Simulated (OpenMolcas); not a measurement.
# Pm³⁺ among point charges: CASSCF levels and susceptibility

How does a field of 7 point charges split the states of Pm³⁺, and what χT follows?

Method: state-averaged CASSCF, spin-orbit coupling by RASSI with atomic mean-field integrals. Code: OpenMolcas 26.06.

**1. The system**

- Species: Pm³⁺ (promethium, Z = 61, 58 electrons)
- Basis: ANO-RCC-VTZP [8s7p5d3f2g1h], 104 functions
- Scalar Hamiltonian: DKH2, point nucleus
- Inactive shells: 1s 2s 2p 3s 3p 3d 4s 4p 4d 5s 5p
- Active space: 4 electrons in 7 orbitals (4f)
- Some configurations of this space: 4f⁴
- Orbitals: optimised for the highest spin of each parity, averaged over all roots

The outer shells:

4f4
```
4f [↑ ][↑ ][↑ ][↑ ][  ][  ][  ]
```

The ion sits among 7 point charges of -0.25 e arranged as a pentagonal bipyramid (D5h), 2.63 Å from the ion, with the axial distance 2.577 Å.

Each step is its own input file, run in one work folder so that later steps find the files of earlier ones. Labels, J, g values, rates, χT and fits are worked out afterwards by a script from the matrices that RASSI stores.

**2. GATEWAY and SEWARD: basis and integrals**

a.inp reads:

```
&GATEWAY
Coord
1

Pm 0.0 0.0 0.0
Basis=ANO-RCC-VTZP
Group=NoSym
NoMove
AngMom=0.0 0.0 0.0
AMFI
XField
7 Angstrom 0
2.630000 0.000000 0.000000 -0.250000
0.812715 2.501279 0.000000 -0.250000
-2.127715 1.545875 0.000000 -0.250000
-2.127715 -1.545875 0.000000 -0.250000
0.812715 -2.501279 0.000000 -0.250000
0.000000 0.000000 2.577400 -0.250000
0.000000 0.000000 -2.577400 -0.250000
&SEWARD
```

What it wrote:

```text
Basis set label: PM.ANO-RCC...8S7P5D3F2G1H.

      Electronic valence basis set:
      ------------------
      Associated Effective Charge  61.000000 au
      Associated Actual Charge     61.000000 au
      Nuclear Model: Point charge

      Shell  nPrim  nBasis  Cartesian Spherical Contaminant
         s      25       8        X
         p      22       7        X
         d      15       5                 X
         f      11       3                 X
         g       4       2                 X
         h       2       1                 X
                  Relativistic Douglas-Kroll-Hess integrals:
                    - DKH order of Hamiltonian: 2
                    - DKH order of Properties : 0
                  Atomic mean-field integrals
```

**3. CASSCF: quintets, 35 roots**

a.inp reads:

```
&RASSCF
FileOrb=start.orb
Symmetry=1
Spin=5
nActEl=4 0 0
Inactive=27
Ras2=7
CIRoot=35 35 1
SDav=35
CIMx=300
Iter=120 100
PrWF=0.3
OrbListing=Nothing
MaxOrb=0
>>> COPY $Project.JobIph JOB001
```

start.orb holds the contracted functions of the basis, ordered by shell, or the orbitals of the step before.

What it wrote, cut to the lines that bear on the results:

```text
[...]
      Number of active orbitals                  7
[...]
      Spin quantum number                      2.0
[...]
      Active orbitals                            7
[...]
      Number of CSFs                            35
      Number of root(s) required                35
[...]
      Convergence after  9 iterations
[...]
      Natural orbitals and occupation numbers for root  1
      sym 1:   0.500000   0.500000   1.000000   0.000000   1.000000   0.500000   0.500000
      Natural orbitals and occupation numbers for root  2
      sym 1:   0.500000   0.500000   1.000000   0.000000   1.000000   0.500000   0.500000
      Natural orbitals and occupation numbers for root  3
      sym 1:   0.727661   0.727661   0.499999   0.544678   0.500001   0.499999   0.500001
::    RASSCF root number  1 Total energy: -10011.96280732
::    RASSCF root number  2 Total energy: -10011.96280732
::    RASSCF root number  3 Total energy: -10011.96279328
[...]
::    RASSCF root number 27 Total energy: -10011.85422204
::    RASSCF root number 28 Total energy: -10011.85422204
::    RASSCF root number 29 Total energy: -10011.85416527
::    RASSCF root number 30 Total energy: -10011.85416527
```

**4. Reference wave functions, triplets, 162 roots**

a.inp reads:

```
&RASSCF
FileOrb=start.orb
Symmetry=1
Spin=3
nActEl=4 0 0
Inactive=27
Ras2=7
CIRoot=162 162 1
SDav=210
CIMx=300
Iter=120 100
PrWF=0.3
OrbListing=Nothing
MaxOrb=0
CIOnly
>>> COPY $Project.JobIph JOB002
```

What it wrote, cut to the lines that bear on the results:

```text
[...]
      Number of active orbitals                  7
[...]
      Spin quantum number                      1.0
[...]
      Active orbitals                            7
[...]
      Number of CSFs                           210
      Number of root(s) required               162
[...]
      Natural orbitals and occupation numbers for root  1
      sym 1:   0.568205   0.554082   0.604608   0.550146   0.604608   0.550146   0.568205
      Natural orbitals and occupation numbers for root  2
      sym 1:   0.550484   0.550610   0.601404   0.537782   0.597603   0.570500   0.591618
      Natural orbitals and occupation numbers for root  3
      sym 1:   0.537782   0.550484   0.601404   0.597603   0.591618   0.570500   0.550610
::    RASSCF root number  1 Total energy: -10011.88042438
::    RASSCF root number  2 Total energy: -10011.88042073
::    RASSCF root number  3 Total energy: -10011.88042073
[...]
::    RASSCF root number 27 Total energy: -10011.84884969
::    RASSCF root number 28 Total energy: -10011.84884969
::    RASSCF root number 29 Total energy: -10011.84882003
::    RASSCF root number 30 Total energy: -10011.84882003
```

CIOnly: the orbitals of an earlier block are kept, and only the CI is solved.

**5. CASSCF: singlets, 162 roots**

a.inp reads:

```
&RASSCF
FileOrb=start.orb
Symmetry=1
Spin=1
nActEl=4 0 0
Inactive=27
Ras2=7
CIRoot=162 162 1
SDav=196
CIMx=300
Iter=120 100
PrWF=0.3
OrbListing=Nothing
MaxOrb=0
CIOnly
>>> COPY $Project.JobIph JOB003
```

What it wrote, cut to the lines that bear on the results:

```text
[...]
      Number of active orbitals                  7
[...]
      Spin quantum number                      0.0
[...]
      Active orbitals                            7
[...]
      Number of CSFs                           196
      Number of root(s) required               162
[...]
      Natural orbitals and occupation numbers for root  1
      sym 1:   0.427955   0.676305   0.418597   0.954336   0.418547   0.676305   0.427955
      Natural orbitals and occupation numbers for root  2
      sym 1:   0.408560   0.735317   0.626478   0.886251   0.217034   0.478432   0.647929
      Natural orbitals and occupation numbers for root  3
      sym 1:   0.478426   0.408558   0.217044   0.626468   0.647937   0.886252   0.735315
::    RASSCF root number  1 Total energy: -10011.83013790
::    RASSCF root number  2 Total energy: -10011.83013649
::    RASSCF root number  3 Total energy: -10011.83013649
[...]
::    RASSCF root number 27 Total energy: -10011.80350560
::    RASSCF root number 28 Total energy: -10011.80350560
::    RASSCF root number 29 Total energy: -10011.80337156
::    RASSCF root number 30 Total energy: -10011.80337156
```

CIOnly: the orbitals of an earlier block are kept, and only the CI is solved.

**6. RASSI: spin-orbit coupling between the states**

a.inp reads:

```
&RASSI
NrOfJobIphs=3 33 106 31
1 2 3 4 5 6 7 8 9 10 11 12 13 14 15 16 17 18 19 20 21 22 23 24 25 26 27
28 29 30 31 32 33
1 2 3 4 5 6 7 8 9 10 11 12 13 14 15 16 17 18 19 20 21 22 23 24 25 26 27
28 29 30 31 32 33 34 35 36 37 38 39 40 41 42 43 44 45 46 47 48 49 50 51
52 53 54 55 56 57 58 59 60 61 62 63 64 65 66 67 68 69 70 71 72 73 74 75
76 77 78 79 80 81 82 83 84 85 86 87 88 89 90 91 92 93 94 95 96 97 98 99
100 101 102 103 104 105 106
1 2 3 4 5 6 7 8 9 10 11 12 13 14 15 16 17 18 19 20 21 22 23 24 25 26 27
28 29 30 31
IphNames
JOB001
JOB002
JOB003
EJob
SpinOrbit
DIPRint=1.0
SOCoupling=1000.0
Subsets=2
Property=9
'ANGMOM' 1 'ANGMOM' 2 'ANGMOM' 3 'MLTPL  1' 1 'MLTPL  1' 2 'MLTPL  1' 3
'AMFI' 1 'AMFI' 2 'AMFI' 3
SOProperty=3
'ANGMOM' 1 'ANGMOM' 2 'ANGMOM' 3
```

What it wrote, cut to the lines that bear on the results:

```text
SPIN-FREE ENERGIES:
  (Shifted by EMIN (a.u.) =     -10011.9628073209)
 SF State       Relative EMIN(au)   Rel lowest level(eV)    D:o, cm**(-1)      L_eff
     1             0.0000000000        0.0000000000              0.0000         6.0
     2             0.0000000000        0.0000000000              0.0000         6.0
     3             0.0000140453        0.0003821917              3.0826         6.0
     4             0.0000140453        0.0003821917              3.0826         6.0
     5             0.0000715267        0.0019463413             15.6983         6.0
     6             0.0000715267        0.0019463413             15.6983         6.0
     7             0.0000959903        0.0026120303             21.0674         6.0
     8             0.0000959903        0.0026120303             21.0674         6.0
     9             0.0001325463        0.0036067685             29.0905         6.0
    10             0.0001325463        0.0036067685             29.0905         6.0
[...]
Eigenvalues of complex Hamiltonian:
   -----------------------------------
  (Shifted by EMIN (a.u.) =     -10011.9628073209)
 SO State       Relative EMIN(au)   Rel lowest level(eV)    D:o, cm**(-1)     J-value
     1            -0.0197864695        0.0000000000              0.0000         2.9
     2            -0.0197864695        0.0000000000              0.0000         2.9
     3            -0.0197404917        0.0012511208             10.0910         1.6
     4            -0.0197404917        0.0012511208             10.0910         1.6
     5            -0.0197265493        0.0016305112             13.1510         3.5
     6            -0.0197265493        0.0016305112             13.1510         3.5
     7            -0.0196603006        0.0034332316             27.6909         3.9
     8            -0.0196603004        0.0034332362             27.6909         3.9
     9            -0.0196338821        0.0041521161             33.4891         4.0
    10            -0.0125945548        0.1957019697           1578.4428         3.3
    11            -0.0125945548        0.1957019698           1578.4428         3.3
[...]
```

These steps took 76 s in all on 1 thread, shared host.

States without spin-orbit coupling:

```tsv
state	degeneracy	E (cm-1)	free-ion L (%)
quintet	2	0	I (100)
quintet	2	3	I (100)
quintet	2	16	I (100)
quintet	2	21	I (100)
quintet	2	29	I (100)
quintet	2	39	I (100)
quintet	1	42	I (100)
quintet	2	15142	F (100)
quintet	2	15155	F (100)
quintet	1	15162	S (100)
quintet	1	15168	F (100)
quintet	2	15187	F (100)
triplet	1	18081	K (100)
triplet	2	18082	K (100)
triplet	2	18084	K (100)
triplet	2	18087	K (100)
triplet	2	18088	K (100)
triplet	2	18090	K (100)
triplet	4	18093	K (100)
triplet	2	23094	H (100)
triplet	2	23105	H (100)
triplet	2	23121	H (100)
triplet	2	23129	H (100)
triplet	2	23150	H (100)
```

With spin-orbit coupling:

```csv
E (cm-1),Degeneracy,2S+1,J,abs mJ (%),g
0.0,2,5,4.00,3 (100),0.00 0.00 3.60
10.1,2,5,4.00,4 (100),0.00 0.00 4.84
13.2,2,5,4.00,2 (100),0.00 0.00 2.38
27.7,2,5,4.00,1 (100),0.00 0.00 1.18
33.5,1,5,4.00,0 (100),
1578,2,5,5.00,4 (100),0.00 0.00 7.19
1581,2,5,5.00,5 (100),0.00 0.00 9.02
1584,2,5,5.00,3 (100),0.00 0.00 5.40
1592,2,5,5.00,2 (100),0.00 0.00 3.61
1598,2,5,5.00,1 (100),0.00 0.00 1.81
1601,1,5,5.00,0 (100),
3327,2,5,6.00,5 (100),0.00 0.00 10.70
3330,2,5,6.00,4 (100),0.00 0.00 8.56
3330,2,5,6.00,6 (100),0.00 0.00 12.86
3336,2,5,6.00,3 (100),0.00 0.00 6.43
3342,2,5,6.00,2 (100),0.00 0.00 4.29
3347,2,5,6.00,1 (100),0.00 0.00 2.15
3349,1,5,6.00,0 (100),
5195,2,5,7.00,6 (100),0.00 0.00 14.11
5196,2,5,7.00,5 (100),0.00 0.00 11.76
5202,2,5,7.00,4 (100),0.00 0.00 9.42
5203,2,5,7.00,7 (100),0.00 0.00 16.48
5209,2,5,7.00,3 (100),0.00 0.00 7.07
5215,2,5,7.00,2 (100),0.00 0.00 4.72
```

The table of states holds 24 of 91 computed; the rest, higher up, is left out. Principal g values are given for doublets only; a zero marks a field direction without first-order Zeeman splitting.

Powder χT (cm³ K/mol): 0.52 at 2 K, 0.68 at 5 K, 0.82 at 10 K, 0.88 at 20 K, 0.92 at 50 K, 0.94 at 100 K, 0.95 at 150 K, 0.97 at 200 K, 0.99 at 250 K, 1.00 at 300 K.

Stevens parameters of the J = 4 multiplet, 33 cm⁻¹ wide (cm⁻¹): B20 = -4.533e-01, B40 = 9.111e-03, B60 = 1.803e-05.

Orbitals of the lowest block (energies include the constant potential of the surroundings):

```tsv
shell	space	energy (hartree)	mean occupation	⟨r²⟩ (bohr²)
1s	inactive	-1667.5829	2.000	0.000698
2s	inactive	-276.1332	2.000	0.0115
2p	inactive	-246.9183	6.000	0.00920
3s	inactive	-62.6593	2.000	0.0769
3p	inactive	-53.2309	6.000	0.0769
3d	inactive	-40.0857	10.000	0.0653
4s	inactive	-13.8954	2.000	0.396
4p	inactive	-10.6828	6.000	0.445
4d	inactive	-5.9730	10.000	0.547
4f	RAS2		4.000	1.02
5s	inactive	-2.5763	2.000	2.29
5p	inactive	-1.6697	6.000	2.99
```

**7. Summary of results**

| quantity | value |
| --- | --- |
| method | CASSCF |
| spin-free ground state | quintet, 2-fold in its orbital part |
| first state of the same spin within the active space | quintet at 3.08 cm⁻¹ |
| lowest level | 2-fold, g = 0.00, 0.00, 3.60 |
| next level | 10.1 cm⁻¹ |
| χT at 300 K | 1.00 cm³ K/mol |
| effective moment at 300 K | 2.83 μB |

What this shows: The spin-free ground state (quintet) comes to 100 % from free-ion I terms and keeps the highest spin of the shell. The triplets, singlets rest on orbitals optimised for another spin in at least one step, which raises them against the optimised states. Not all states of the active space went into the spin-orbit step. High states of lower spin are left out of the spin-orbit mixing, and CASSCF puts spin-flip levels too high. This is an electrostatic model: the charges have no orbitals.
